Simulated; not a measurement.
# Cl₂ on a SiC(100) slab cut from the P6_3mc phase: a line through a two-coordinate scan

How does the energy of Cl₂ on a SiC(100) slab cut from the P6_3mc phase (16 atoms of substrate and one adsorbate in a 2 × 1 cell) vary with distance Cl17-Cl18, at height of the Cl2 axis above the plane of C15 = 1.44 Å?

Method: DFT PBE, scalar-relativistic, plane waves, PAW.

9 further runs of the same task are left out: 9 set aside as unsound or not needed. Runs told in other sessions of the task aren't counted.

### Step 1. Starting point

The structure is monoclinic, space group Pm (No. 6). Conventional cell: a = 5.074 Å, b = 6.184 Å, c = 21.469 Å, α = 90.00°, β = 90.00°, γ = 90.00°. Si (site symmetry m) is surrounded by 3 C at 1.89 to 1.91 Å. C (site symmetry m) has 3 Si at 1.89 to 1.91 Å in its first shell of neighbours. Around Si (site symmetry 1) lie 4 C at 1.89 to 1.99 Å. C (site symmetry 1) has 4 Si at 1.89 to 1.98 Å in its first shell of neighbours. Si (site symmetry 1) has 4 C at 1.82 to 1.98 Å in its first shell of neighbours. C (site symmetry 1) has 4 Si at 1.83 to 1.99 Å in its first shell of neighbours. Only part of the 14 independent sites is listed.

Coordinates:

```
CELL_PARAMETERS angstrom
6.18403 0.00000 0.00000
0.00000 5.07382 0.00000
0.00000 0.00000 21.46869
ATOMIC_POSITIONS crystal
Si 0.00000 0.99544 0.18632
Si 0.50000 0.99544 0.18632
C 0.00000 0.61956 0.18632
C 0.50000 0.61956 0.18632
Si 0.25000 0.49544 0.22789
Si 0.75000 0.49544 0.22789
C 0.25000 0.11956 0.22789
C 0.75000 0.11956 0.22789
Si 0.25000 0.99367 0.31501
Si 0.75000 0.99367 0.31501
C 0.25000 0.62504 0.31534
C 0.75000 0.62504 0.31534
Si 0.00000 0.46505 0.34047
Si 0.50000 0.46505 0.34047
C 0.00000 0.12382 0.34789
C 0.50000 0.12382 0.34789
Cl 0.50000 0.93658 0.41496
Cl 0.50000 0.31106 0.41496
```

This is the geometry of the first run shown, built on a cell relaxed beforehand with the same method.

### Step 2. What is varied

Atoms count from 1 in the order of the input.

Cl2 lies flat over one site of a rigid substrate while its bond length and height are varied.

The axes are (1) distance Cl17-Cl18: 8 values from 1.900 to 3.191 Å; (2) height of the Cl2 axis above the plane of C15: 8 values from 0.80 to 3.60 Å.

Nothing else is relaxed. Points are written as (first, second).

### Step 3. The run at (1.900 Å, 1.44 Å)

A dipole layer in the vacuum cancels the field that periodic copies would set up if the slab's two faces differ.

Input file input.yaml:

```yaml
crystal:
  lattice:
    - [6.1840294415, 0.0, 0.0]
    - [0.0, 5.0738209075, 0.0]
    - [0.0, 0.0, 21.4686852809]
  atoms:
    - { symbol: Si, position: [0.0, 0.9954360492, 0.1863178834] }
    - { symbol: Si, position: [0.5, 0.9954360492, 0.1863178834] }
    - { symbol: C, position: [0.0, 0.6195639508, 0.1863178834] }
    - { symbol: C, position: [0.5, 0.6195639508, 0.1863178834] }
    - { symbol: Si, position: [0.25, 0.4954360492, 0.2278941492] }
    - { symbol: Si, position: [0.75, 0.4954360492, 0.2278941492] }
    - { symbol: C, position: [0.25, 0.1195639508, 0.2278941492] }
    - { symbol: C, position: [0.75, 0.1195639508, 0.2278941492] }
    - { symbol: Si, position: [0.25, 0.9936728878, 0.3150105301] }
    - { symbol: Si, position: [0.75, 0.9936728878, 0.3150105301] }
    - { symbol: C, position: [0.25, 0.6250368238, 0.3153399377] }
    - { symbol: C, position: [0.75, 0.6250368238, 0.3153399377] }
    - { symbol: Si, position: [0.0, 0.4650509809, 0.3404703165] }
    - { symbol: Si, position: [0.5, 0.4650509809, 0.3404703165] }
    - { symbol: C, position: [0.0, 0.1238203066, 0.3478874082] }
    - { symbol: C, position: [0.5, 0.1238203066, 0.3478874082] }
    - { symbol: Cl, position: [0.5, -0.0634153127, 0.4149618463] }
    - { symbol: Cl, position: [0.5, 0.3110559259, 0.4149618463] }
basis:
  ecutwfc: 420
kpoints:
  mp_grid: { grid: [5, 5, 1] }
hamiltonian:
  xc: pbe
  pseudopotentials: { kind: paw, paw: { folder: soft_1 } }
scf:
  occupations: { method: gaussian, width: 0.05 }
output:
  forces: true
  eigenvalues: true
  write_density: true
  write_potential: true
  elf: true
  volumetric_format: npy
efield:
  axis: 3
  dipole_correction: true
  ramp_width: 0.04
```

Command:

```console
dft run input.yaml --threads 1 --pin off --max-ram 3072MiB --backend cpu --events-out ev --progress --plain --runs-dir out
```

The log of the run, cut to the lines that bear on the results:

```text
Warning: RAYON_NUM_THREADS=1 ignored (pool sized by the plan → 1); use --threads N
[...]
Pseudopotentials: kind: paw
Pseudopotential: Si, paw, valence charge 4, recommended cutoff 420 eV (normal), <dir>
Pseudopotential: C, paw, valence charge 4, recommended cutoff 420 eV (normal), <dir>
Pseudopotential: Cl, paw, valence charge 7, recommended cutoff 420 eV (normal), <dir>
Functional definition: PBE
[...]
Crystal: 18 atoms, lattice volume = 673.616 Å³
Basis set: ecut = 420 eV, 13239 PW (Γ), exchange–correlation on 90×72×288 points (8 copies of the dense FFT grid, shifted against one another)
Bands: 57, of which v1, the nominal top of the filled ones, is band 39 counted from 1 (38 counted from 0)
Symmetry: 2 space group operations
Space group: Pm (ITA 6), of the structure as read, at distance tolerance 8.8e-5 Å
k-points: 9 of 25 (time reversal used)
[...]
WARN: The input density's exchange-correlation potential varies sharply where the density is thin. Do not read a vacuum level from v_tot or v_xc, or from such a field of the output density. On a cell that repeats whose density bears no net charge and no dipole along the vacuum's axis use [...]
SCF converged after 12 iterations
Free energy (F): -9237.105066 eV
[...]
E sigma→0 (E₀):  -9237.103174 eV
Entropy (-TS):   -0.003784 eV (-0.210 meV/atom)
Fermi energy:    0.293888 eV
Dipole field:    D = 0.071412 V/Å  (p = 0.265839 e·Å, saw-weighted, corrected)
Work function:   Φ+ = 3.2821 eV   Φ− = 4.8152 eV
Levels:          The Fermi level and band energies are counted from a zero that moves with the ramp; work functions are not
[...]
--- Forces (eV/Å), atoms counted from 1 ---
  atom   1  Si     0.00000000    -2.12717846     1.65127068
  atom   2  Si     0.00000000    -2.13885999     1.96233081
  atom   3  C      0.00000000     1.14135190     1.50680546
  atom   4  C      0.00000000     1.16577070     1.59463404
  atom   5  Si    -0.22494697     0.81373041    -2.75035461
  atom   6  Si     0.22494697     0.81373041    -2.75035461
  atom   7  C      0.25267312     0.32018694    -0.11586790
  atom   8  C     -0.25267312     0.32018694    -0.11586790
[...]
--- Band table (eV; the first three rows and the last of 9) ---
[...]
```

It took 32 s on 1 thread of Intel Xeon Platinum 8488C (Sapphire Rapids), shared host; peak memory 0.83 GiB.

This gives work function 3.28 eV (top face), 4.82 eV (bottom face); dipole along +c 0.266 e·Å per cell.

Density in a lattice plane of the grid's cell (edges 5.07 and 21.47 Å, at 0.500 of the third edge), which holds Si and C and Cl.

Values in e/Å³, 12 rows by 6 columns:
```
0.00 0.00 0.00 0.00 0.00 0.00
0.00 0.00 0.00 0.00 0.00 0.00
0.00 0.00 0.00 0.00 0.00 0.00
0.00 0.00 0.00 0.00 0.00 0.00
0.00 0.00 0.00 0.00 0.00 0.00
0.01 0.01 0.02 0.01 0.01 0.01
1.46 1.46 0.80 0.60 0.18 1.67
0.97 1.69 0.70 0.19 0.25 0.12
0.14 0.10 0.08 0.16 0.14 0.09
0.23 0.23 0.09 0.71 1.21 0.57
0.01 0.00 0.00 0.00 0.01 0.01
0.00 0.00 0.00 0.00 0.00 0.00
```
Columns run along the first of these edges and rows up along the second, over one cell in 6 and 12 even steps from the bottom left corner. Atoms in the plane (fractional): Si at (1.00, 0.19), C at (0.62, 0.19), Si at (0.47, 0.34), C at (0.12, 0.35), Cl at (0.94, 0.41), Cl at (0.31, 0.41).

ELF in the same plane.

Ten even steps from '0' (0.00) to '9' (0.90):
```
000000
000000
000000
000000
000000
000000
000000
000000
000000
102100
949628
665829
725230
436310
100221
341849
881989
630334
000000
000000
```
Columns run along the first of these edges and rows up along the second, over one cell in 6 and 20 even steps from the bottom left corner. Atoms in the plane (fractional): Si at (1.00, 0.19), C at (0.62, 0.19), Si at (0.47, 0.34), C at (0.12, 0.35), Cl at (0.94, 0.41), Cl at (0.31, 0.41).

Both are smooth fields of the valence electrons: close to the nuclei they are not physical.

Outside the cores ELF peaks at 0.94 on the C–Si line, 0.8 Å from C; 0.92 beside Cl, off the lines to its neighbours, 0.8 Å from Cl.

### Step 4. Point (2.000 Å, 1.44 Å)

input.yaml: that of step 3 with these lines changed.

```diff
@@ -22,4 +22,4 @@
     - { symbol: C, position: [0.5, 0.1238203066, 0.3478874082] }
-    - { symbol: Cl, position: [0.5, -0.0634153127, 0.4149618463] }
-    - { symbol: Cl, position: [0.5, 0.3110559259, 0.4149618463] }
+    - { symbol: Cl, position: [0.5, -0.073269819, 0.4149618463] }
+    - { symbol: Cl, position: [0.5, 0.3209104322, 0.4149618463] }
 basis:
@@ -36,6 +36,2 @@
   eigenvalues: true
-  write_density: true
-  write_potential: true
-  elf: true
-  volumetric_format: npy
 efield:
```

Command:

```console
dft run input.yaml --threads 1 --pin off --max-ram 3072MiB --backend cpu --events-out ev --progress --plain --runs-dir out
```

The log of the run, cut to the lines that bear on the results:

```text
[...]
SCF converged after 14 iterations
Free energy (F): -9238.384738 eV
[...]
E sigma→0 (E₀):  -9238.381702 eV
Entropy (-TS):   -0.006072 eV (-0.337 meV/atom)
Fermi energy:    0.220879 eV
Dipole field:    D = 0.062804 V/Å  (p = 0.233797 e·Å, saw-weighted, corrected)
Work function:   Φ+ = 3.4503 eV   Φ− = 4.7986 eV
[...]
  atom   2  Si     0.00000000    -2.16745727     2.01027248
  atom   3  C      0.00000000     1.15252528     1.46639558
  atom   4  C      0.00000000     1.19293916     1.57448679
  atom   5  Si    -0.24687108     0.83875552    -2.72984024
  atom   6  Si     0.24687108     0.83875552    -2.72984024
  atom   7  C      0.24489323     0.31902628    -0.19483441
  atom   8  C     -0.24489323     0.31902628    -0.19483441
[...]
--- Band table (eV; the first three rows and the last of 9) ---
[...]
```

Wall time 29 s (1 thread of Intel Xeon Platinum 8488C (Sapphire Rapids), shared host); peak memory 0.81 GiB.

Read from this run: work function 3.45 eV (top face), 4.80 eV (bottom face); dipole along +c 0.234 e·Å per cell.

### Step 5. Point (2.270 Å, 1.44 Å)

input.yaml: that of step 4 with these lines changed.

```diff
@@ -22,4 +22,4 @@
     - { symbol: C, position: [0.5, 0.1238203066, 0.3478874082] }
-    - { symbol: Cl, position: [0.5, -0.073269819, 0.4149618463] }
-    - { symbol: Cl, position: [0.5, 0.3209104322, 0.4149618463] }
+    - { symbol: Cl, position: [0.5, -0.099876986, 0.4149618463] }
+    - { symbol: Cl, position: [0.5, 0.3475175992, 0.4149618463] }
 basis:
```

Command:

```console
dft run input.yaml --threads 1 --pin off --max-ram 3072MiB --backend cpu --events-out ev --progress --plain --runs-dir out
```

The log of the run, cut to the lines that bear on the results:

```text
[...]
SCF converged after 15 iterations
Free energy (F): -9240.471671 eV
[...]
E sigma→0 (E₀):  -9240.467688 eV
Entropy (-TS):   -0.007967 eV (-0.443 meV/atom)
Fermi energy:    -0.041914 eV
Dipole field:    D = 0.036081 V/Å  (p = 0.134315 e·Å, saw-weighted, corrected)
Work function:   Φ+ = 4.0087 eV   Φ− = 4.7833 eV
[...]
  atom   2  Si     0.00000000    -2.23843241     2.14217763
  atom   3  C      0.00000000     1.20327487     1.30902971
  atom   4  C      0.00000000     1.25245832     1.47182942
  atom   5  Si    -0.25675133     0.90454137    -2.59685494
  atom   6  Si     0.25675133     0.90454137    -2.59685494
  atom   7  C      0.22670481     0.32398326    -0.42253040
  atom   8  C     -0.22670481     0.32398326    -0.42253040
[...]
--- Band table (eV; the first three rows and the last of 9) ---
[...]
```

It took 28 s on 1 thread of Intel Xeon Platinum 8488C (Sapphire Rapids), shared host; peak memory 0.81 GiB.

From the log: work function 4.01 eV (top face), 4.78 eV (bottom face); dipole along +c 0.134 e·Å per cell.

### Step 6. The run at (2.467 Å, 1.44 Å)

input.yaml: that of step 5 with these lines changed.

```diff
@@ -22,4 +22,4 @@
     - { symbol: C, position: [0.5, 0.1238203066, 0.3478874082] }
-    - { symbol: Cl, position: [0.5, -0.099876986, 0.4149618463] }
-    - { symbol: Cl, position: [0.5, 0.3475175992, 0.4149618463] }
+    - { symbol: Cl, position: [0.5, -0.1192903633, 0.4149618463] }
+    - { symbol: Cl, position: [0.5, 0.3669309765, 0.4149618463] }
 basis:
```

Command:

```console
dft run input.yaml --threads 1 --pin off --max-ram 3072MiB --backend cpu --events-out ev --progress --plain --runs-dir out
```

The log of the run, cut to the lines that bear on the results:

```text
[...]
SCF converged after 14 iterations
Free energy (F): -9241.014390 eV
[...]
E sigma→0 (E₀):  -9241.010941 eV
Entropy (-TS):   -0.006899 eV (-0.383 meV/atom)
Fermi energy:    -0.147078 eV
Dipole field:    D = 0.026371 V/Å  (p = 0.098169 e·Å, saw-weighted, corrected)
Work function:   Φ+ = 4.2226 eV   Φ− = 4.7887 eV
[...]
  atom   2  Si     0.00000000    -2.26054795     2.16551741
  atom   3  C      0.00000000     1.22102133     1.25732857
  atom   4  C      0.00000000     1.27427671     1.44322360
  atom   5  Si    -0.27650747     0.93705931    -2.55316614
  atom   6  Si     0.27650747     0.93705931    -2.55316614
  atom   7  C      0.22704120     0.32948501    -0.49859612
  atom   8  C     -0.22704120     0.32948501    -0.49859612
[...]
--- Band table (eV; the first three rows and the last of 9) ---
[...]
```

It took 28 s on 1 thread of Intel Xeon Platinum 8488C (Sapphire Rapids), shared host; peak memory 0.81 GiB.

From the log: work function 4.22 eV (top face), 4.79 eV (bottom face); dipole along +c 0.098 e·Å per cell.

[end of part 1 of 3]
